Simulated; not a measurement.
# TiHg: a strain scan

Aim: for TiHg, strain the cell along the Voigt pattern (0, 0, 0, 0, 0, 1).

Program: an electronic-structure code. Level of theory: DFT r2SCAN, scalar-relativistic, plane waves, PAW. These are calculated values, not measurements.

## 1. The starting structure

Symmetry: P4/mmm, No. 123, tetragonal system. Conventional cell: a = 3.009 Å, b = 3.009 Å, c = 4.041 Å, α = 90.00°, β = 90.00°, γ = 90.00°. Ti (site symmetry 4/mmm) is surrounded by 8 Hg at 2.93 Å and 4 Ti at 3.01 Å. Around Hg (site symmetry 4/mmm) lie 8 Ti at 2.93 Å and 4 Hg at 3.01 Å.

As a file:

```
Ti Hg
1.0
     3.00900    0.00000    0.00000
     0.00000    3.00900    0.00000
     0.00000    0.00000    4.04100
Ti Hg
1 1
Direct
  0.50000 0.50000 0.50000
  0.00000 0.00000 0.00000
```

No relaxation comes first: the listed cell is the starting point.

## 2. Zero of energy

The reference gives a free energy of -16332.3253 eV, pressure 0.21 GPa, largest force 0.000 eV/Å and gap on the mesh none (metal). It was computed beforehand with the settings of the runs below.

## 3. Next: a strain scan

The cell is strained by ε times the Voigt pattern (0, 0, 0, 0, 0, 1) (xx, yy, zz, yz, xz, xy; engineering shear), with fractional coordinates fixed (clamped ions). The stress on the pattern is the sum of the stress components weighted by it, tension positive.

## 4. Point ε = -0.1000

Input file input.yaml:

```yaml
crystal:
  lattice:
    - [3.009, -0.15045, 0.0]
    - [-0.15045, 3.009, 0.0]
    - [0.0, 0.0, 4.041]
  atoms:
    - { symbol: Ti, position: [0.5, 0.5, 0.5] }
    - { symbol: Hg, position: [0.0, 0.0, 0.0] }
basis:
  ecutwfc: 500
kpoints:
  mp_grid: { grid: [16, 16, 12] }
hamiltonian:
  xc: r2scan
scf:
  occupations: { method: gaussian, width: 0.15 }
output:
  forces: true
  stress: true
  eigenvalues: true
```

Launch:

```bash
$ dft run input.yaml --threads 1 --pin off --max-ram 2560MiB --backend cpu --events-out ev --progress --plain --runs-dir out
```

Output:

```text
Warning: RAYON_NUM_THREADS=1 ignored (pool sized by the plan → 1); use --threads N
Engine: dft, aarch64-unknown-linux-gnu
Pseudopotentials: kind: paw
Pseudopotential: Ti, paw, valence charge 12, recommended cutoff 500 eV (meta_gga), Ti.paw
Pseudopotential: Hg, paw, valence charge 20, recommended cutoff 500 eV (meta_gga), Hg.paw
Functional definition: r2SCAN
  parameter k0 = 0.174
  parameter k1 = 0.065
  parameter a1 = 4.9479
  exchange = r2scan_x(k0 = k0, k1 = k1, a1 = a1)
  correlation = r2scan_c
Crystal: 2 atoms, lattice volume = 36.496 Å³
Basis set: ecut = 500 eV, 929 PW (Γ), exchange–correlation on 96×96×120 points (64 copies of the dense FFT grid, shifted against one another)
Bands: 20, of which v1, the nominal top of the filled ones, is band 16 counted from 1 (15 counted from 0)
Symmetry: 8 space group operations
Space group: Cmmm (ITA 65), of the structure as read, at distance tolerance 3.3e-5 Å
k-points: 511 of 3072
Non-local potential: Ti, projectors of the file, l = 0: 3, l = 1: 2, l = 2: 3, l = 3: 1
Non-local potential: Hg, projectors of the file, l = 0: 3, l = 1: 2, l = 2: 2, l = 3: 1
PAW form: soft (Blöchl's): semilocal exchange-correlation on the pseudo side does not see the compensation charge
PAW frozen core: Ti, regenerated for the run's functional (the file was generated under x = pbe(κ = 0.804, μ = 0.2195149727645171), c = pbe(β = 0.06672455060314922))
PAW frozen core: Hg, regenerated for the run's functional (the file was generated under x = pbe(κ = 0.804, μ = 0.2195149727645171), c = pbe(β = 0.06672455060314922))
PAW one-centre angular grid: Ti, 590 points (default); XC on 160 Gauss nodes
PAW one-centre angular grid: Hg, 590 points (default); XC on 160 Gauss nodes
Initial density: superposition of atomic densities (neutral atoms: chi_scale 0, normalization atom), corrected by the library's trained network
Initial wavefunctions: pseudopotential atomic-orbital guess
Functional: x = r2scan, c = r2scan; τ floored in thin density (d = 2e-4 eV/Å³)
SCF iter   1: F=—  HF=-16332.281354 eV  |F-HF|=—  |Δ(HF+E_count)|=         —  Δρ=1.80e-2  dr2=1.69e-1  dr2_τ=2.06e-2  ethr=1.77e-3  ⟨swp⟩=4.1  Hψ=38417  notcnv=0
preconditioner: auto → Kerker (q_TF=auto, 2.669 Å⁻¹)  [metal: Δε(μ)=0.005 eV  Ē_g=8.228 eV  σ=0.150 eV  W_gap=0.02  n_scr=14 (ndim 8)  ℏωp=24.6 eV  f_vac=0.000  D(μ)=2.43/eV (n_scr^D=24)]
SCF iter   2: F=—  HF=-16332.281330 eV  |F-HF|=—  |Δ(HF+E_count)|=   2.42e-5  Δρ=5.40e-3  dr2=1.02e-2  dr2_τ=2.58e-3  ethr=5.29e-4  ⟨swp⟩=2.1  Hψ=16776  notcnv=0  defer=4
SCF iter   3: F=—  HF=-16332.282137 eV  |F-HF|=—  |Δ(HF+E_count)|=   8.07e-4  Δρ=3.08e-3  dr2=2.65e-3  dr2_τ=2.28e-4  ethr=3.17e-5  ⟨swp⟩=1.9  Hψ=11948  notcnv=0  defer=4
SCF iter   4: F=—  HF=-16332.283111 eV  |F-HF|=—  |Δ(HF+E_count)|=   9.74e-4  Δρ=7.18e-4  dr2=2.37e-4  dr2_τ=1.23e-5  ethr=8.28e-6  ⟨swp⟩=2.8  Hψ=16150  notcnv=0  defer=4
SCF iter   5: F=—  HF=-16332.283193 eV  |F-HF|=—  |Δ(HF+E_count)|=   8.24e-5  Δρ=2.80e-4  dr2=3.94e-5  dr2_τ=1.03e-6  ethr=7.42e-7  ⟨swp⟩=2.1  Hψ=14137  notcnv=0  defer=4
SCF iter   6: F=—  HF=-16332.283226 eV  |F-HF|=—  |Δ(HF+E_count)|=   3.24e-5  Δρ=8.01e-5  dr2=2.86e-6  dr2_τ=8.56e-8  ethr=1.23e-7  ⟨swp⟩=2.0  Hψ=14322  notcnv=0  defer=4
SCF iter   7: F=—  HF=-16332.283229 eV  |F-HF|=—  |Δ(HF+E_count)|=   2.91e-6  Δρ=3.80e-5  dr2=8.49e-7  dr2_τ=3.40e-8  ethr=8.93e-9  ⟨swp⟩=2.0  Hψ=14392  notcnv=0  defer=4
SCF iter   8: F=-16332.283229 eV  HF=-16332.283229 eV  |F-HF|=6.54e-9  |Δ(HF+E_count)|=   1.90e-7  Δρ=7.35e-6  dr2=1.79e-8  dr2_τ=1.43e-9  ethr=3.13e-10  ⟨swp⟩=3.0  Hψ=39026  notcnv=0
the search or the solves at the SCF's close seem to have found levels that the self-consistency loop had missed (the run counts 1). By its estimate they hold under 1e-12 electrons; where the run keeps them, the occupations were computed again with them
SCF 1 converged in 8 iterations: F = -16332.283229 eV  dr2 = 1.79e-8
SCF converged after 8 iterations
Free energy (F): -16332.283229 eV
Harris-Foulkes:  -16332.283229 eV  (|F-HF|=6.54e-9)
Internal energy: -16332.255318 eV  (E = F + TS)
E sigma→0 (E₀):  -16332.269273 eV
Entropy (-TS):   -0.027911 eV (-13.955 meV/atom)
Fermi energy:    16.619580 eV
--- Per-component energies (eV) ---
  E_band       = -520.733941
  E_kinetic    = 876.555044
  E_local      = -3128.701547  (includes V_loc(G=0)·N_el)
  E_nonlocal   = 78.738566
  E_hartree    = 1342.750897
  E_xc         = -302.866296
  E_vxc        = -425.531731  (∫ρ·V_xc dr)
  E_paw        = -11025.866376  (= ΣΔE_a)
  E_vpaw       = -636.841977  (= ΣTr[D̂ρ^β])
  E_aug_tail   = 0.000488  (compensation charges beyond the density's cutoff)
  E_vtau       = 29.549042  (kinetic-family band-sum trace: ∫τ·v_τ [+ j·A + Jᵃ·Aᵃ] dr)
  E_ewald      = -4172.463710
  E_core_change = -0.402385  (= ΣΔE_core)
  E_smearing   = -0.027911  (= −TS)
  E_closure    = -0.000000  (closes the sum)
  Σ components = -16332.283229   (vs F -16332.283229, Δ=0.00e0)
--- Forces (eV/Å), atoms counted from 1 ---
  atom   1  Ti    -0.00000000     0.00000000     0.00000000
  atom   2  Hg     0.00000000    -0.00000000     0.00000000
  max |Σ_I F_I| component: 1.26e-29 eV/Å
--- Stress (GPa, compression-positive) ---
        0.197763       3.830078       0.000000
        3.830078       0.197763       0.000000
        0.000000       0.000000       2.357436
  P = ⅓ Tr σ = 0.9177 GPa (9.177 kbar)
--- Band table (eV; the first three rows and the last of 511) ---
  k-point 0: bands = ["-101.3413", "-49.1300", "-49.1230", "-49.0864", "-42.8607", "-18.2365", "-17.8418", "-17.8203", "6.7352", "7.5938", "8.0346", "9.0290", "9.3357", "9.6085", "16.1590", "16.3700", "17.8058", "18.7087", "18.7673", "19.3850"]
  k-point 1: bands = ["-101.3414", "-49.1300", "-49.1231", "-49.0864", "-42.8606", "-18.2378", "-17.8420", "-17.8203", "6.7878", "7.5988", "8.0806", "9.0362", "9.3345", "9.6102", "16.0580", "16.1383", "17.7428", "18.6645", "18.6871", "19.3789"]
  k-point 2: bands = ["-101.3413", "-49.1300", "-49.1233", "-49.0864", "-42.8603", "-18.2414", "-17.8423", "-17.8203", "6.9291", "7.6128", "8.2286", "9.0564", "9.3312", "9.6149", "15.2306", "16.0822", "17.6505", "18.4807", "18.5493", "19.3622"]
  k-point 510: bands = ["-101.3385", "-49.1704", "-49.1376", "-49.1154", "-42.8050", "-18.1930", "-18.0845", "-18.0502", "7.7354", "8.2416", "8.3433", "9.4834", "10.3735", "14.5166", "14.5425", "15.2118", "17.7576", "18.3917", "19.8662", "22.1324"]
```

It took 44 s on 1 thread of Arm Neoverse V2, shared host; peak memory 0.69 GiB.

## 5. Point ε = 0.0750

Edit input.yaml of step 4 so:

```diff
@@ -2,4 +2,4 @@
   lattice:
-    - [3.009, -0.15045, 0.0]
-    - [-0.15045, 3.009, 0.0]
+    - [3.009, 0.1128375, 0.0]
+    - [0.1128375, 3.009, 0.0]
     - [0.0, 0.0, 4.041]
```

Launch:

```bash
$ dft run input.yaml --threads 1 --pin off --max-ram 2560MiB --backend cpu --events-out ev --progress --plain --runs-dir out
```

Output:

```text
Warning: RAYON_NUM_THREADS=1 ignored (pool sized by the plan → 1); use --threads N
Engine: dft, aarch64-unknown-linux-gnu
Pseudopotentials: kind: paw
Pseudopotential: Ti, paw, valence charge 12, recommended cutoff 500 eV (meta_gga), Ti.paw
Pseudopotential: Hg, paw, valence charge 20, recommended cutoff 500 eV (meta_gga), Hg.paw
Functional definition: r2SCAN
  parameter k0 = 0.174
  parameter k1 = 0.065
  parameter a1 = 4.9479
  exchange = r2scan_x(k0 = k0, k1 = k1, a1 = a1)
  correlation = r2scan_c
Crystal: 2 atoms, lattice volume = 36.536 Å³
Basis set: ecut = 500 eV, 933 PW (Γ), exchange–correlation on 96×96×120 points (64 copies of the dense FFT grid, shifted against one another)
Bands: 20, of which v1, the nominal top of the filled ones, is band 16 counted from 1 (15 counted from 0)
Symmetry: 8 space group operations
Space group: Cmmm (ITA 65), of the structure as read, at distance tolerance 3.3e-5 Å
k-points: 511 of 3072
Non-local potential: Ti, projectors of the file, l = 0: 3, l = 1: 2, l = 2: 3, l = 3: 1
Non-local potential: Hg, projectors of the file, l = 0: 3, l = 1: 2, l = 2: 2, l = 3: 1
PAW form: soft (Blöchl's): semilocal exchange-correlation on the pseudo side does not see the compensation charge
PAW frozen core: Ti, regenerated for the run's functional (the file was generated under x = pbe(κ = 0.804, μ = 0.2195149727645171), c = pbe(β = 0.06672455060314922))
PAW frozen core: Hg, regenerated for the run's functional (the file was generated under x = pbe(κ = 0.804, μ = 0.2195149727645171), c = pbe(β = 0.06672455060314922))
PAW one-centre angular grid: Ti, 590 points (default); XC on 160 Gauss nodes
PAW one-centre angular grid: Hg, 590 points (default); XC on 160 Gauss nodes
Initial density: superposition of atomic densities (neutral atoms: chi_scale 0, normalization atom), corrected by the library's trained network
Initial wavefunctions: pseudopotential atomic-orbital guess
Functional: x = r2scan, c = r2scan; τ floored in thin density (d = 2e-4 eV/Å³)
SCF iter   1: F=—  HF=-16332.301670 eV  |F-HF|=—  |Δ(HF+E_count)|=         —  Δρ=1.82e-2  dr2=1.76e-1  dr2_τ=2.06e-2  ethr=1.77e-3  ⟨swp⟩=4.1  Hψ=38366  notcnv=0
preconditioner: auto → Kerker (q_TF=auto, 2.669 Å⁻¹)  [metal: Δε(μ)=0.000 eV  Ē_g=8.230 eV  σ=0.150 eV  W_gap=0.00  n_scr=14 (ndim 8)  ℏωp=24.6 eV  f_vac=0.000  D(μ)=2.44/eV (n_scr^D=28)]
SCF iter   2: F=—  HF=-16332.300302 eV  |F-HF|=—  |Δ(HF+E_count)|=   1.37e-3  Δρ=5.34e-3  dr2=1.02e-2  dr2_τ=2.68e-3  ethr=5.50e-4  ⟨swp⟩=2.0  Hψ=16729  notcnv=0  defer=2
SCF iter   3: F=—  HF=-16332.301101 eV  |F-HF|=—  |Δ(HF+E_count)|=   7.98e-4  Δρ=3.06e-3  dr2=2.66e-3  dr2_τ=2.33e-4  ethr=3.20e-5  ⟨swp⟩=1.9  Hψ=11996  notcnv=0  defer=2
SCF iter   4: F=—  HF=-16332.302065 eV  |F-HF|=—  |Δ(HF+E_count)|=   9.64e-4  Δρ=7.15e-4  dr2=2.30e-4  dr2_τ=1.24e-5  ethr=8.31e-6  ⟨swp⟩=2.8  Hψ=16099  notcnv=0  defer=2
SCF iter   5: F=—  HF=-16332.302149 eV  |F-HF|=—  |Δ(HF+E_count)|=   8.46e-5  Δρ=2.80e-4  dr2=3.95e-5  dr2_τ=9.98e-7  ethr=7.18e-7  ⟨swp⟩=2.0  Hψ=14138  notcnv=0  defer=2
SCF iter   6: F=—  HF=-16332.302187 eV  |F-HF|=—  |Δ(HF+E_count)|=   3.75e-5  Δρ=8.09e-5  dr2=2.96e-6  dr2_τ=8.92e-8  ethr=1.24e-7  ⟨swp⟩=2.0  Hψ=14330  notcnv=0  defer=2
SCF iter   7: F=—  HF=-16332.302190 eV  |F-HF|=—  |Δ(HF+E_count)|=   3.11e-6  Δρ=3.86e-5  dr2=9.03e-7  dr2_τ=3.50e-8  ethr=9.26e-9  ⟨swp⟩=2.0  Hψ=14405  notcnv=0  defer=2
SCF iter   8: F=-16332.302190 eV  HF=-16332.302190 eV  |F-HF|=7.03e-9  |Δ(HF+E_count)|=   1.93e-7  Δρ=7.35e-6  dr2=1.73e-8  dr2_τ=1.40e-9  ethr=3.13e-10  ⟨swp⟩=3.0  Hψ=38992  notcnv=0
SCF 1 converged in 8 iterations: F = -16332.302190 eV  dr2 = 1.73e-8
SCF converged after 8 iterations
Free energy (F): -16332.302190 eV
Harris-Foulkes:  -16332.302190 eV  (|F-HF|=7.03e-9)
Internal energy: -16332.274177 eV  (E = F + TS)
E sigma→0 (E₀):  -16332.288184 eV
Entropy (-TS):   -0.028013 eV (-14.007 meV/atom)
Fermi energy:    16.596638 eV
--- Per-component energies (eV) ---
  E_band       = -521.320300
  E_kinetic    = 876.429855
  E_local      = -3130.411457  (includes V_loc(G=0)·N_el)
  E_nonlocal   = 78.728704
  E_hartree    = 1343.330156
  E_xc         = -302.833743
  E_vxc        = -425.485728  (∫ρ·V_xc dr)
  E_paw        = -11025.837472  (= ΣΔE_a)
  E_vpaw       = -636.786586  (= ΣTr[D̂ρ^β])
  E_aug_tail   = 0.000472  (compensation charges beyond the density's cutoff)
  E_vtau       = 29.547550  (kinetic-family band-sum trace: ∫τ·v_τ [+ j·A + Jᵃ·Aᵃ] dr)
  E_ewald      = -4171.278306
  E_core_change = -0.402385  (= ΣΔE_core)
  E_smearing   = -0.028013  (= −TS)
  E_closure    = -0.000000  (closes the sum)
  Σ components = -16332.302190   (vs F -16332.302190, Δ=0.00e0)
--- Forces (eV/Å), atoms counted from 1 ---
  atom   1  Ti     0.00000000     0.00000000     0.00000000
  atom   2  Hg    -0.00000000    -0.00000000     0.00000000
  max |Σ_I F_I| component: 4.93e-29 eV/Å
--- Stress (GPa, compression-positive) ---
        0.012368      -2.802540       0.000000
       -2.802540       0.012368       0.000000
        0.000000       0.000000       1.784148
  P = ⅓ Tr σ = 0.6030 GPa (6.030 kbar)
--- Band table (eV; the first three rows and the last of 511) ---
  k-point 0: bands = ["-101.3545", "-49.1377", "-49.1353", "-49.1045", "-42.8907", "-18.2646", "-17.8683", "-17.8524", "6.7202", "7.5636", "8.0247", "9.0586", "9.2907", "9.6196", "16.1061", "16.3515", "17.7851", "18.6817", "18.7256", "19.3866"]
  k-point 1: bands = ["-101.3545", "-49.1377", "-49.1354", "-49.1045", "-42.8906", "-18.2659", "-17.8684", "-17.8524", "6.7728", "7.5687", "8.0706", "9.0647", "9.2904", "9.6210", "16.0402", "16.0853", "17.7212", "18.6335", "18.6502", "19.3811"]
  k-point 2: bands = ["-101.3545", "-49.1377", "-49.1356", "-49.1045", "-42.8903", "-18.2694", "-17.8687", "-17.8524", "6.9143", "7.5828", "8.2182", "9.0814", "9.2894", "9.6251", "15.2127", "16.0290", "17.6292", "18.4559", "18.5079", "19.3660"]
  k-point 510: bands = ["-101.3516", "-49.1798", "-49.1547", "-49.1276", "-42.8347", "-18.2205", "-18.1108", "-18.0846", "7.7208", "8.2398", "8.3158", "9.4756", "10.3734", "14.5192", "14.5739", "15.0956", "17.8118", "18.3807", "19.8499", "22.2022"]
```

It took 38 s on 1 thread of Arm Neoverse V2, shared host; peak memory 0.69 GiB.

## 6. At ε = -0.0500

Edit input.yaml of step 5 so:

```diff
@@ -2,4 +2,4 @@
   lattice:
-    - [3.009, 0.1128375, 0.0]
-    - [0.1128375, 3.009, 0.0]
+    - [3.009, -0.075225, 0.0]
+    - [-0.075225, 3.009, 0.0]
     - [0.0, 0.0, 4.041]
```

Launch:

```bash
$ dft run input.yaml --threads 1 --pin off --max-ram 2560MiB --backend cpu --events-out ev --progress --plain --runs-dir out
```

Output:

```text
[... 36 lines left out ...]
SCF 1 converged in 8 iterations: F = -16332.315270 eV  dr2 = 1.73e-8
SCF converged after 8 iterations
Free energy (F): -16332.315270 eV
Harris-Foulkes:  -16332.315270 eV  (|F-HF|=7.52e-9)
Internal energy: -16332.286991 eV  (E = F + TS)
E sigma→0 (E₀):  -16332.301130 eV
Entropy (-TS):   -0.028279 eV (-14.140 meV/atom)
Fermi energy:    16.581232 eV
--- Per-component energies (eV) ---
  E_band       = -521.732872
  E_kinetic    = 876.343616
  E_local      = -3131.649796  (includes V_loc(G=0)·N_el)
  E_nonlocal   = 78.723644
  E_hartree    = 1343.754355
  E_xc         = -302.810600
  E_vxc        = -425.453071  (∫ρ·V_xc dr)
  E_paw        = -11025.818358  (= ΣΔE_a)
  E_vpaw       = -636.749682  (= ΣTr[D̂ρ^β])
  E_aug_tail   = 0.000468  (compensation charges beyond the density's cutoff)
  E_vtau       = 29.546542  (kinetic-family band-sum trace: ∫τ·v_τ [+ j·A + Jᵃ·Aᵃ] dr)
  E_ewald      = -4170.427936
  E_core_change = -0.402385  (= ΣΔE_core)
  E_smearing   = -0.028279  (= −TS)
  E_closure    = -0.000000  (closes the sum)
  Σ components = -16332.315270   (vs F -16332.315270, Δ=0.00e0)
--- Forces (eV/Å), atoms counted from 1 ---
  atom   1  Ti     0.00000000     0.00000000     0.00000000
  atom   2  Hg    -0.00000000    -0.00000000     0.00000000
  max |Σ_I F_I| component: 2.48e-29 eV/Å
--- Stress (GPa, compression-positive) ---
       -0.121441       1.793460       0.000000
        1.793460      -0.121441       0.000000
        0.000000       0.000000       1.392624
  P = ⅓ Tr σ = 0.3832 GPa (3.832 kbar)
--- Band table (eV; the first three rows and the last of 511) ---
  k-point 0: bands = ["-101.3638", "-49.1441", "-49.1417", "-49.1190", "-42.9115", "-18.2839", "-17.8862", "-17.8754", "6.7096", "7.5420", "8.0177", "9.0913", "9.2471", "9.6276", "16.0685", "16.3387", "17.7703", "18.6650", "18.6943", "19.3883"]
  k-point 1: bands = ["-101.3638", "-49.1442", "-49.1417", "-49.1190", "-42.9114", "-18.2851", "-17.8863", "-17.8754", "6.7622", "7.5472", "8.0634", "9.0961", "9.2477", "9.6288", "16.0277", "16.0477", "17.7059", "18.6127", "18.6237", "19.3832"]
  k-point 2: bands = ["-101.3638", "-49.1444", "-49.1417", "-49.1190", "-42.9111", "-18.2886", "-17.8865", "-17.8755", "6.9038", "7.5613", "8.2107", "9.1095", "9.2492", "9.6324", "15.2001", "15.9911", "17.6142", "18.4414", "18.4764", "19.3692"]
  k-point 510: bands = ["-101.3609", "-49.1853", "-49.1682", "-49.1363", "-42.8553", "-18.2394", "-18.1276", "-18.1102", "7.7103", "8.2421", "8.2925", "9.4700", "10.3733", "14.5026", "14.6398", "14.9880", "17.8518", "18.3733", "19.8388", "22.2856"]
```

It took 39 s on 1 thread of Arm Neoverse V2, shared host; peak memory 0.68 GiB.

[end of part 1 of 2]
